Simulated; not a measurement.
# CHGa₂ (quartet): correlated methods under varied settings, part 2 of 2

Gaussian basis; the settings change from run to run. Earlier steps stand in the parts before.

## 9. MRCISD+Q(7,5)/STO-3G

Contents of in.yaml:

```yaml
crystal:
  periodic: [false, false, false]
  atoms:
    - {symbol: Ga, position_ang: [-0.000039, -0.311616, 2.680606]}
    - {symbol: C, position_ang: [0.000076, -0.414160, 0.662323]}
    - {symbol: Ga, position_ang: [-0.000040, -0.372809, -1.338163]}
    - {symbol: H, position_ang: [0.000002, 1.098586, -2.004765]}
basis:
  gaussian: {orbitals: STO-3G}
magnetization: {spin_polarized: false, initial_magnetization: 3}
hamiltonian: {pseudopotentials: {relativity: scalar}}
correlation: {method: fic_mrcisd_q, electrons: valence, active_space: {window: {electrons: 7, orbitals: 5}, states: [{multiplicity: 4, weights: [1, 1, 0.5, 1]}]}}
```

Launch:

```bash
> dft run in.yaml --threads 1 --pin off --events-out ev --progress --plain --max-ram 2393MiB
```

What it wrote:

```text
Functional definition: HF
  name "HF"
  cite "Fock, Z. Phys. 61, 126 (1930) doi:10.1007/BF01340294"
  parent pbe
  exchange = exact_x
  correlation = 0
550 factors; integrals over basis functions are off by at most 3.6e-8 eV
mean field evaluation 1: about -105276.2348 eV, gradient 1.2e1 eV
mean field evaluation 2: about -105276.2645 eV, gradient 1.2e1 eV
mean field evaluation 4: about -105278.4345 eV, gradient 6.9e0 eV
mean field evaluation 8: about -105279.5008 eV, gradient 6.9e0 eV
mean field evaluation 16: about -105283.0935 eV, gradient 9.0e-1 eV
mean field evaluation 32: about -105283.2764 eV, gradient 1.3e-2 eV
mean field evaluation 64: about -105283.2709 eV, gradient 1.7e-1 eV
mean field evaluation 96: about -105286.9066 eV, gradient 1.7e-2 eV
mean field evaluation 128: about -105281.3324 eV, gradient 7.2e0 eV
mean field evaluation 160: about -105285.9257 eV, gradient 2.6e-2 eV
mean field evaluation 192: about -105286.8992 eV, gradient 9.7e-2 eV
mean field evaluation 224: about -105286.4801 eV, gradient 7.3e-4 eV
mean field evaluation 256: about -105276.2237 eV, gradient 1.2e1 eV
mean field evaluation 288: about -105283.2736 eV, gradient 4.8e-2 eV
mean field -105286.90698879 eV, -3869.2224658092 hartree, gradient 1.5e-6 eV, S^2 3.750000; 22 other end points of the search recorded, 0 dependent functions left out
[... 1 line left out ...]
state -105286.90583233 eV, -3869.2224233100 hartree
state -105286.88523533 eV, -3869.2216663844 hartree
state -105286.87686640 eV, -3869.2213588320 hartree
state -105286.85629091 eV, -3869.2206026964 hartree
contracted CI cycle   1: correlation 0.00000000 eV, 0.0000000000 hartree, residual 1.15e1 eV
contracted CI cycle   2: correlation -3.47109866 eV, -0.1275605230 hartree, residual 3.30e0 eV
contracted CI cycle   3: correlation -3.99088561 eV, -0.1466623411 hartree, residual 1.45e0 eV
contracted CI cycle   4: correlation -4.12194946 eV, -0.1514788485 hartree, residual 9.28e-1 eV
contracted CI cycle   5: correlation -4.16278619 eV, -0.1529795709 hartree, residual 4.49e-1 eV
contracted CI cycle   6: correlation -4.17129896 eV, -0.1532924094 hartree, residual 1.86e-1 eV
contracted CI cycle   7: correlation -4.17297584 eV, -0.1533540334 hartree, residual 9.59e-2 eV
contracted CI cycle   8: correlation -4.17338125 eV, -0.1533689320 hartree, residual 5.97e-2 eV
contracted CI cycle   9: correlation -4.17353448 eV, -0.1533745633 hartree, residual 4.43e-2 eV
contracted CI cycle  10: correlation -4.17358809 eV, -0.1533765335 hartree, residual 2.32e-2 eV
contracted CI cycle  11: correlation -4.17360974 eV, -0.1533773291 hartree, residual 1.21e-2 eV
contracted CI cycle  12: correlation -4.17361667 eV, -0.1533775837 hartree, residual 8.56e-3 eV
contracted CI cycle  13: correlation -4.17361924 eV, -0.1533776780 hartree, residual 5.51e-3 eV
contracted CI cycle  14: correlation -4.17362030 eV, -0.1533777171 hartree, residual 3.66e-3 eV
contracted CI cycle  15: correlation -4.17362086 eV, -0.1533777377 hartree, residual 2.44e-3 eV
state -105286.90583233 eV, -3869.2224233100 hartree; corrected -105292.18325485 eV, -3869.4163650105 hartree
contracted CI cycle   1: correlation 0.00000000 eV, 0.0000000000 hartree, residual 1.15e1 eV
contracted CI cycle   2: correlation -3.47048730 eV, -0.1275380559 hartree, residual 3.29e0 eV
contracted CI cycle   3: correlation -3.99026803 eV, -0.1466396455 hartree, residual 1.47e0 eV
contracted CI cycle   4: correlation -4.12362624 eV, -0.1515404694 hartree, residual 9.39e-1 eV
contracted CI cycle   5: correlation -4.16516613 eV, -0.1530670322 hartree, residual 4.56e-1 eV
contracted CI cycle   6: correlation -4.17396834 eV, -0.1533905071 hartree, residual 1.89e-1 eV
contracted CI cycle   7: correlation -4.17569454 eV, -0.1534539441 hartree, residual 9.76e-2 eV
contracted CI cycle   8: correlation -4.17611711 eV, -0.1534694733 hartree, residual 6.14e-2 eV
contracted CI cycle   9: correlation -4.17627767 eV, -0.1534753736 hartree, residual 4.56e-2 eV
[... 720 lines left out ...]
contracted CI cycle 263: correlation 4.39135111 eV, 0.1613791769 hartree, residual 1.61e1 eV
contracted CI cycle 264: correlation 4.39134980 eV, 0.1613791286 hartree, residual 1.61e1 eV
contracted CI cycle 265: correlation 4.39135121 eV, 0.1613791805 hartree, residual 1.61e1 eV
contracted CI cycle 266: correlation 4.39134992 eV, 0.1613791330 hartree, residual 1.61e1 eV
contracted CI cycle 267: correlation 4.39135131 eV, 0.1613791840 hartree, residual 1.61e1 eV
contracted CI cycle 268: correlation 4.39135004 eV, 0.1613791374 hartree, residual 1.61e1 eV
contracted CI cycle 269: correlation 4.39135140 eV, 0.1613791874 hartree, residual 1.61e1 eV
contracted CI cycle 270: correlation 4.39135015 eV, 0.1613791416 hartree, residual 1.61e1 eV
contracted CI cycle 271: correlation 4.39135149 eV, 0.1613791908 hartree, residual 1.61e1 eV
contracted CI cycle 272: correlation 4.39135027 eV, 0.1613791458 hartree, residual 1.61e1 eV
contracted CI cycle 273: correlation 4.39135158 eV, 0.1613791941 hartree, residual 1.61e1 eV
contracted CI cycle 274: correlation 4.39135038 eV, 0.1613791499 hartree, residual 1.61e1 eV
contracted CI cycle 275: correlation 4.39135167 eV, 0.1613791974 hartree, residual 1.61e1 eV
contracted CI cycle 276: correlation 4.39135049 eV, 0.1613791540 hartree, residual 1.61e1 eV
contracted CI cycle 277: correlation 4.39135176 eV, 0.1613792006 hartree, residual 1.61e1 eV
contracted CI cycle 278: correlation 4.39135060 eV, 0.1613791579 hartree, residual 1.61e1 eV
contracted CI cycle 279: correlation 4.39135185 eV, 0.1613792038 hartree, residual 1.61e1 eV
contracted CI cycle 280: correlation 4.39135070 eV, 0.1613791618 hartree, residual 1.61e1 eV
contracted CI cycle 281: correlation 4.39135193 eV, 0.1613792069 hartree, residual 1.61e1 eV
contracted CI cycle 282: correlation 4.39135081 eV, 0.1613791656 hartree, residual 1.61e1 eV
contracted CI cycle 283: correlation 4.39135201 eV, 0.1613792100 hartree, residual 1.61e1 eV
contracted CI cycle 284: correlation 4.39135091 eV, 0.1613791694 hartree, residual 1.61e1 eV
contracted CI cycle 285: correlation 4.39135210 eV, 0.1613792130 hartree, residual 1.61e1 eV
contracted CI cycle 286: correlation 4.39135101 eV, 0.1613791731 hartree, residual 1.61e1 eV
contracted CI cycle 287: correlation 4.39135218 eV, 0.1613792160 hartree, residual 1.61e1 eV
contracted CI cycle 288: correlation 4.39135111 eV, 0.1613791767 hartree, residual 1.61e1 eV
contracted CI cycle 289: correlation 4.39135226 eV, 0.1613792189 hartree, residual 1.61e1 eV
contracted CI cycle 290: correlation 4.39135121 eV, 0.1613791803 hartree, residual 1.61e1 eV
contracted CI cycle 291: correlation 4.39135234 eV, 0.1613792218 hartree, residual 1.61e1 eV
contracted CI cycle 292: correlation 4.39135130 eV, 0.1613791838 hartree, residual 1.61e1 eV
contracted CI cycle 293: correlation 4.39135241 eV, 0.1613792246 hartree, residual 1.61e1 eV
contracted CI cycle 294: correlation 4.39135140 eV, 0.1613791872 hartree, residual 1.61e1 eV
contracted CI cycle 295: correlation 4.39135249 eV, 0.1613792274 hartree, residual 1.61e1 eV
contracted CI cycle 296: correlation 4.39135149 eV, 0.1613791906 hartree, residual 1.61e1 eV
contracted CI cycle 297: correlation 4.39135256 eV, 0.1613792301 hartree, residual 1.61e1 eV
contracted CI cycle 298: correlation 4.39135158 eV, 0.1613791939 hartree, residual 1.61e1 eV
contracted CI cycle 299: correlation 4.39135264 eV, 0.1613792328 hartree, residual 1.61e1 eV
contracted CI cycle 300: correlation 4.39135167 eV, 0.1613791972 hartree, residual 1.61e1 eV
state -105279.53212817 eV, -3868.9514446804 hartree; corrected -105271.71937401 eV, -3868.6643312607 hartree
state -105286.90583233 eV, -3869.2224233100 hartree; corrected -105292.18325485 eV, -3869.4163650105 hartree
state -105286.88523533 eV, -3869.2216663844 hartree; corrected -105292.17548756 eV, -3869.4160795680 hartree
state -105286.87686640 eV, -3869.2213588320 hartree; corrected -105292.17991368 eV, -3869.4162422247 hartree
state -105286.85629091 eV, -3869.2206026964 hartree; corrected -105292.17251153 eV, -3869.4159702009 hartree
1 active orbitals were swapped for others, from the solution at -105284.22462328 eV, -3869.1238906949 hartree to that at -105286.25633490 eV, -3869.1985547198 hartree; typed "places" are swapped only where nearly empty or full, and so, without "given_window_search", are "orbital_numbers", "shells" and a window whose orbitals a file names under [Active]
1 active orbitals were swapped for others, from the solution at -105286.25633489 eV, -3869.1985547195 hartree to that at -105286.88059171 eV, -3869.2214957345 hartree; typed "places" are swapped only where nearly empty or full, and so, without "given_window_search", are "orbital_numbers", "shells" and a window whose orbitals a file names under [Active]
Total energy: -105292.17748879 eV, -3869.4161531119 hartree
Relativity: scalar
```

It took 61 s on 1 thread of Arm Neoverse V1, shared host.

From the report: 10 determinants; active occupations (of the averaged states) 1.57, 1.57, 1.43, 1.43, 1.00.

## 10. The runs in one table

```csv
level,correlated,functions,energy (eV),time
HF (ROHF)/cc-pVDZ,,73,-105709.6401,8 s
HF (ROHF)/STO-3G,,42,-104486.2369,14 s
"CASSCF(3,4)/STO-3G",,42,-104486.2369,31 s
MP2 on UHF/STO-3G,valence,42,-104489.2790,29 s
CISD/def2-mTZVP,outside noble gas,94,-105716.7529,73 s
MP2 on UHF/STO-3G,outside noble gas,42,-104488.5121,2 s
CISDT/STO-3G,outside noble gas,42,-104489.6908,31 s
"MRCISD+Q(7,5)/STO-3G (mean of several states, relativity set)",valence,42,-105292.1775,61 s
```

## 11. What came out

What follows sums up all 2 parts.

| quantity | value |
| --- | --- |
| runs | 8 |
| quickest | MP2 on UHF/STO-3G, 2 s |
| slowest | CISD/def2-mTZVP, 73 s |

Total energies in different bases, with other cores or another treatment of relativity can't be set against each other. «valence» and «outside noble gas» are the program's key words; the logs give how many orbitals each freezes, and for Ga to Kr the 3d shell needn't follow the word's plain sense. CISD/def2-mTZVP took 35 times as long as MP2 on UHF/STO-3G; the jobs differ in more than the method.
